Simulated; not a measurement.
# C₂H₁₁NSi₂: a spread of methods and bases, part 2 of 2

Gaussian basis; the settings change from run to run. Earlier steps stand in the parts before.

**7. SPW92/ANO-RCC-VTZP**

This run has density fitting with def2-universal-jkfit, the search for lower states set to full.

File in.yaml:

```yaml
crystal:
  periodic: [false, false, false]
  atoms:
    - {symbol: C, position_ang: [-0.214966, 0.547106, -2.294279]}
    - {symbol: Si, position_ang: [-0.925575, 0.650467, -0.570766]}
    - {symbol: N, position_ang: [0.060737, -0.162074, 0.595466]}
    - {symbol: C, position_ang: [0.164289, -1.615831, 0.493730]}
    - {symbol: Si, position_ang: [0.788728, 0.566957, 1.977259]}
    - {symbol: H, position_ang: [-0.877683, 1.048129, -3.005438]}
    - {symbol: H, position_ang: [-0.101997, -0.489115, -2.622637]}
    - {symbol: H, position_ang: [0.764915, 1.027731, -2.340761]}
    - {symbol: H, position_ang: [-2.289550, 0.042536, -0.593757]}
    - {symbol: H, position_ang: [-1.036872, 2.068220, -0.139697]}
    - {symbol: H, position_ang: [0.008734, -1.952046, -0.535706]}
    - {symbol: H, position_ang: [-0.572222, -2.129194, 1.123283]}
    - {symbol: H, position_ang: [1.160266, -1.960885, 0.791162]}
    - {symbol: H, position_ang: [0.131183, 0.152058, 3.251065]}
    - {symbol: H, position_ang: [2.214499, 0.141766, 2.072502]}
    - {symbol: H, position_ang: [0.702612, 2.041574, 1.842974]}
basis:
  gaussian: {orbitals: ANO-RCC-VTZP, fitting: {mean_field: def2-universal-jkfit}}
hamiltonian: {xc: {name: SPW92}}
scf: {lower_state_search: full}
output: {forces: true}
```

Command:

```sh
> dft run in.yaml --threads 2 --pin off --events-out ev --progress --plain --max-ram 32768MiB --backend cuda --devices 0, --max-vram 18GiB
```

Output (excerpt; [...] marks lines left out):

```text
Functional definition: SPW92
  name "SPW92"
  cite "Dirac, Proc. Camb. Phil. Soc. 26, 376 (1930) doi:10.1017/S0305004100016108"
  cite "Slater, Phys. Rev. 81, 385 (1951) doi:10.1103/PhysRev.81.385"
  cite "Perdew & Wang, Phys. Rev. B 45, 13244 (1992) doi:10.1103/PhysRevB.45.13244"
[...]
681 factors; integrals over basis functions are off by at most 5.7e-1 eV
[...]
mean field -19438.78095504 eV, -714.3620240186 hartree, gradient 2.1e-5 eV, S^2 0.000000; 0 other end points of the search recorded, 0 dependent functions left out
[...]
reference -19438.78102078 eV, -714.3620264345 hartree; 29, 29 occupied and 283, 283 virtual orbitals, 681 factors
Total energy: -19438.78102078 eV, -714.3620264345 hartree
Relativity: scalar
Atom 0 at    -0.214966     0.547106    -2.294279 Å, force    -0.138720     0.007788     0.404314 eV/Å
[...]
Atom 6 at    -0.101997    -0.489115    -2.622637 Å, force     0.018567    -0.264282    -0.064662 eV/Å
Atom 7 at     0.764915     1.027731    -2.340761 Å, force     0.226434     0.117540     0.007450 eV/Å
Atom 8 at    -2.289550     0.042536    -0.593757 Å, force    -0.139513    -0.082903     0.000473 eV/Å
Atom 9 at    -1.036872     2.068220    -0.139697 Å, force     0.017687     0.155112     0.082702 eV/Å
Atom 10 at     0.008734    -1.952046    -0.535706 Å, force    -0.046382    -0.074254    -0.303021 eV/Å
Atom 11 at    -0.572222    -2.129194     1.123283 Å, force    -0.197683    -0.139210     0.171445 eV/Å
Atom 12 at     1.160266    -1.960885     0.791162 Å, force     0.278587    -0.081015     0.086258 eV/Å
Atom 13 at     0.131183     0.152058     3.251065 Å, force    -0.074564    -0.056717     0.139037 eV/Å
Atom 14 at     2.214499     0.141766     2.072502 Å, force     0.152287    -0.071468    -0.005597 eV/Å
Atom 15 at     0.702612     2.041574     1.842974 Å, force    -0.033667     0.166621    -0.046494 eV/Å
Dipole moment:     0.059004    -0.173115    -0.188167 e Å
```

It took 5.5 s on 1 × H100 (card shared with other runs) with 2 threads of AMD EPYC 7R13, shared host; peak host memory 0.95 GiB.

Largest force 0.588 eV/Å, dipole 1.26 D.

**8. B97/cc-pVDZ**

Options: a grid of angular degree 23, relativity set to none.

in.yaml: that of step 7 with these lines changed.

```diff
@@ -20,5 +20,4 @@
 basis:
-  gaussian: {orbitals: ANO-RCC-VTZP, fitting: {mean_field: def2-universal-jkfit}}
-hamiltonian: {xc: {name: SPW92}}
-scf: {lower_state_search: full}
+  gaussian: {orbitals: cc-pVDZ, final_grid: {core_spheres: 8, valence_spheres: 7, degree: 23}}
+hamiltonian: {xc: {name: B97}, pseudopotentials: {relativity: none}}
 output: {forces: true}
```

Command:

```sh
> dft run in.yaml --threads 2 --pin off --events-out ev --progress --plain --max-ram 32768MiB --backend cpu
```

Output (excerpt; [...] marks lines left out):

```text
Functional definition: B97
  name "B97"
  cite "Becke, J. Chem. Phys. 107, 8554 (1997) doi:10.1063/1.475007"
[...]
      + integral(e_c_pw_opposite_spin*poly(b97_u_opposite, cos0, cos1, cos2))
1237 factors; integrals over basis functions are off by at most 1.1e-3 eV
[...]
mean field -19496.03625218 eV, -716.4661173797 hartree, gradient 3.2e-5 eV, S^2 0.000000; 0 other end points of the search recorded, 0 dependent functions left out
[...]
reference -19496.03628066 eV, -716.4661184262 hartree; 29, 29 occupied and 104, 104 virtual orbitals, 1237 factors
Total energy: -19496.03628066 eV, -716.4661184262 hartree
Atom 0 at    -0.214966     0.547106    -2.294279 Å, force     0.012984     0.010498    -0.063099 eV/Å
Atom 1 at    -0.925575     0.650467    -0.570766 Å, force    -0.551640     0.399463    -0.337729 eV/Å
[...]
Atom 6 at    -0.101997    -0.489115    -2.622637 Å, force     0.038875    -0.361319    -0.125730 eV/Å
Atom 7 at     0.764915     1.027731    -2.340761 Å, force     0.347658     0.169919    -0.026149 eV/Å
Atom 8 at    -2.289550     0.042536    -0.593757 Å, force    -0.226631    -0.085554    -0.011390 eV/Å
Atom 9 at    -1.036872     2.068220    -0.139697 Å, force    -0.028962     0.215952     0.047293 eV/Å
Atom 10 at     0.008734    -1.952046    -0.535706 Å, force    -0.050001    -0.132612    -0.326828 eV/Å
Atom 11 at    -0.572222    -2.129194     1.123283 Å, force    -0.251867    -0.214765     0.215473 eV/Å
Atom 12 at     1.160266    -1.960885     0.791162 Å, force     0.323857    -0.139639     0.096237 eV/Å
Atom 13 at     0.131183     0.152058     3.251065 Å, force    -0.096303    -0.058352     0.221680 eV/Å
Atom 14 at     2.214499     0.141766     2.072502 Å, force     0.231348    -0.051956     0.028356 eV/Å
Atom 15 at     0.702612     2.041574     1.842974 Å, force     0.001062     0.220940    -0.002663 eV/Å
Dipole moment:     0.058254    -0.177042    -0.184805 e Å
```

Run time: 2.8 s. Hardware: 2 threads of AMD EPYC 7R13, shared host; peak memory 0.34 GiB.

Largest force 0.814 eV/Å, dipole 1.26 D.

**9. PBE0-DH/6-31G***

Options: multiplicity 3.

in.yaml: that of step 8 with these lines changed.

```diff
@@ -20,4 +20,4 @@
 basis:
-  gaussian: {orbitals: cc-pVDZ, final_grid: {core_spheres: 8, valence_spheres: 7, degree: 23}}
-hamiltonian: {xc: {name: B97}, pseudopotentials: {relativity: none}}
-output: {forces: true}
+  gaussian: {orbitals: "6-31G*"}
+magnetization: {spin_polarized: true, initial_magnetization: 2}
+hamiltonian: {xc: {name: PBE0-DH}}
```

Same command.

Output (excerpt; [...] marks lines left out):

```text
Functional definition: PBE0-DH
  name "PBE0-DH"
  cite "Brémond & Adamo, J. Chem. Phys. 135, 024106 (2011) doi:10.1063/1.3604569"
  cite "Perdew, Burke & Ernzerhof, Phys. Rev. Lett. 77, 3865 (1996) doi:10.1103/PhysRevLett.77.3865"
[...]
1106 factors; integrals over basis functions are off by at most 9.1e-4 eV
[...]
mean field -19477.18459815 eV, -715.7733318720 hartree, gradient 7.2e-6 eV, S^2 2.007887; 4 other end points of the search recorded, 0 dependent functions left out
13 core orbitals not correlated: weight in the atoms' cores, before any rotation towards them, 1.000 or more for the frozen orbitals, at most 0.000 for the correlated occupied ones
reference -19477.18462015 eV, -715.7733326806 hartree; 17, 15 occupied and 75, 77 virtual orbitals, 1106 factors
second order -19.94263036 eV of doubles, -0.00000000 eV of singles
Total energy: -19479.67744895 eV, -715.8649424491 hartree
```

Wall time 7 s (2 threads of AMD EPYC 7R13, shared host); peak memory 0.37 GiB.

⟨S²⟩ 2.008.

**10. wB97X-V/def2-TZVPD**

This run has atoms shaken by 0.03 Å, the search for lower states set to light.

File in.yaml:

```yaml
crystal:
  periodic: [false, false, false]
  atoms:
    - {symbol: C, position_ang: [-0.187238, 0.581663, -2.317769]}
    - {symbol: Si, position_ang: [-0.901183, 0.669004, -0.600404]}
    - {symbol: N, position_ang: [0.034622, -0.179141, 0.574079]}
    - {symbol: C, position_ang: [0.159308, -1.598994, 0.521053]}
    - {symbol: Si, position_ang: [0.789430, 0.536228, 2.015238]}
    - {symbol: H, position_ang: [-0.866115, 1.032114, -3.047412]}
    - {symbol: H, position_ang: [-0.104729, -0.462771, -2.575103]}
    - {symbol: H, position_ang: [0.762687, 1.053735, -2.322570]}
    - {symbol: H, position_ang: [-2.298214, 0.048986, -0.591824]}
    - {symbol: H, position_ang: [-1.081495, 2.027003, -0.062188]}
    - {symbol: H, position_ang: [0.032225, -1.950240, -0.530684]}
    - {symbol: H, position_ang: [-0.610941, -2.130214, 1.099538]}
    - {symbol: H, position_ang: [1.154538, -1.970573, 0.828855]}
    - {symbol: H, position_ang: [0.149680, 0.121593, 3.261675]}
    - {symbol: H, position_ang: [2.187794, 0.160359, 2.037247]}
    - {symbol: H, position_ang: [0.679678, 2.083578, 1.862906]}
basis:
  gaussian: {orbitals: def2-TZVPD}
hamiltonian: {xc: {name: wB97X-V}}
scf: {lower_state_search: light}
```

Command:

```sh
> dft run in.yaml --threads 2 --pin off --events-out ev --progress --plain --max-ram 32768MiB --backend cuda --devices 0, --max-vram 18GiB
```

Output (excerpt; [...] marks lines left out):

```text
Functional definition: wB97X-V
  name "wB97X-V"
  cite "Mardirossian & Head-Gordon, Phys. Chem. Chem. Phys. 16, 9904 (2014) doi:10.1039/C3CP54374A"
  cite "Becke, J. Chem. Phys. 107, 8554 (1997) doi:10.1063/1.475007"
  cite "Vydrov & Van Voorhis, J. Chem. Phys. 133, 244103 (2010) doi:10.1063/1.3521275"
[...]
      + integral(e_c_pw_opposite_spin*poly(b97_u_opposite, cos0, cos1)) + vv10(b, c)
1656 factors; their error is unknown
660 factors; integrals over basis functions are off by at most 2.9e-6 eV
[...]
mean field -19498.13378197 eV, -716.5432001776 hartree, gradient 1.8e-5 eV, S^2 0.000000; 0 other end points of the search recorded, 0 dependent functions left out
reference -19498.13377892 eV, -716.5432000655 hartree; 29, 29 occupied and 267, 267 virtual orbitals, 1656 factors
Total energy: -19498.13377892 eV, -716.5432000655 hartree
```

Wall time 5.5 s (1 × H100 (card shared with other runs) with 2 threads of AMD EPYC 7R13, shared host); peak host memory 0.93 GiB.

**11. The runs in one table**

```
               level  charge  multiplicity               geometry  functions  energy (eV)   time
     BHLYP/def2-SVPD       0             1  relaxed, point charge        196   -19490.010    4 s
      BLYP/6-31++G**      -1             2                relaxed        169   -19496.679   30 s
r2SCAN50/aug-pcseg-2       0             1                relaxed        491   -19497.457  4.5 s
  B3LYP/ANO-RCC-VTZP      -1             2                 scaled        312   -19534.577   12 s
    SVWN5/def2-mTZVP       0             1                relaxed        134   -19403.724  1.7 s
  SPW92/ANO-RCC-VTZP       0             1                relaxed        312   -19438.781  5.5 s
         B97/cc-pVDZ       0             1                relaxed        133   -19496.036  2.8 s
      PBE0-DH/6-31G*       0             3                relaxed        105   -19479.677    7 s
  wB97X-V/def2-TZVPD       0             1                 shaken        296   -19498.134  5.5 s
```

**12. What came out**

What follows sums up all 2 parts.

| quantity | value |
| --- | --- |
| runs | 9 |
| quickest | SVWN5/def2-mTZVP, 1.7 s |
| slowest | BLYP/6-31++G**, 30 s |
| spread of total energies, same state and geometry | 93.7 eV |
| dipole, same state and geometry | 1.16 to 1.26 D |

What this shows: Run time spans a factor of 18, from SVWN5/def2-mTZVP to BLYP/6-31++G**. The jobs differ in tasks and options as well as level. The totals spread over 94 eV; they can't be compared across methods or bases. Some of these runs are scalar-relativistic and others not, which shifts the totals of all-electron atoms past neon by eV; core potentials, where a basis has them, take the core out of the total altogether. At the PBE0-D4/def2-TZVP geometry and in the same state, runs without warnings or point charges leave forces up to 0.81 eV/Å (B97/cc-pVDZ). At that geometry and state the dipole changes by 9 % between the lowest and highest value.
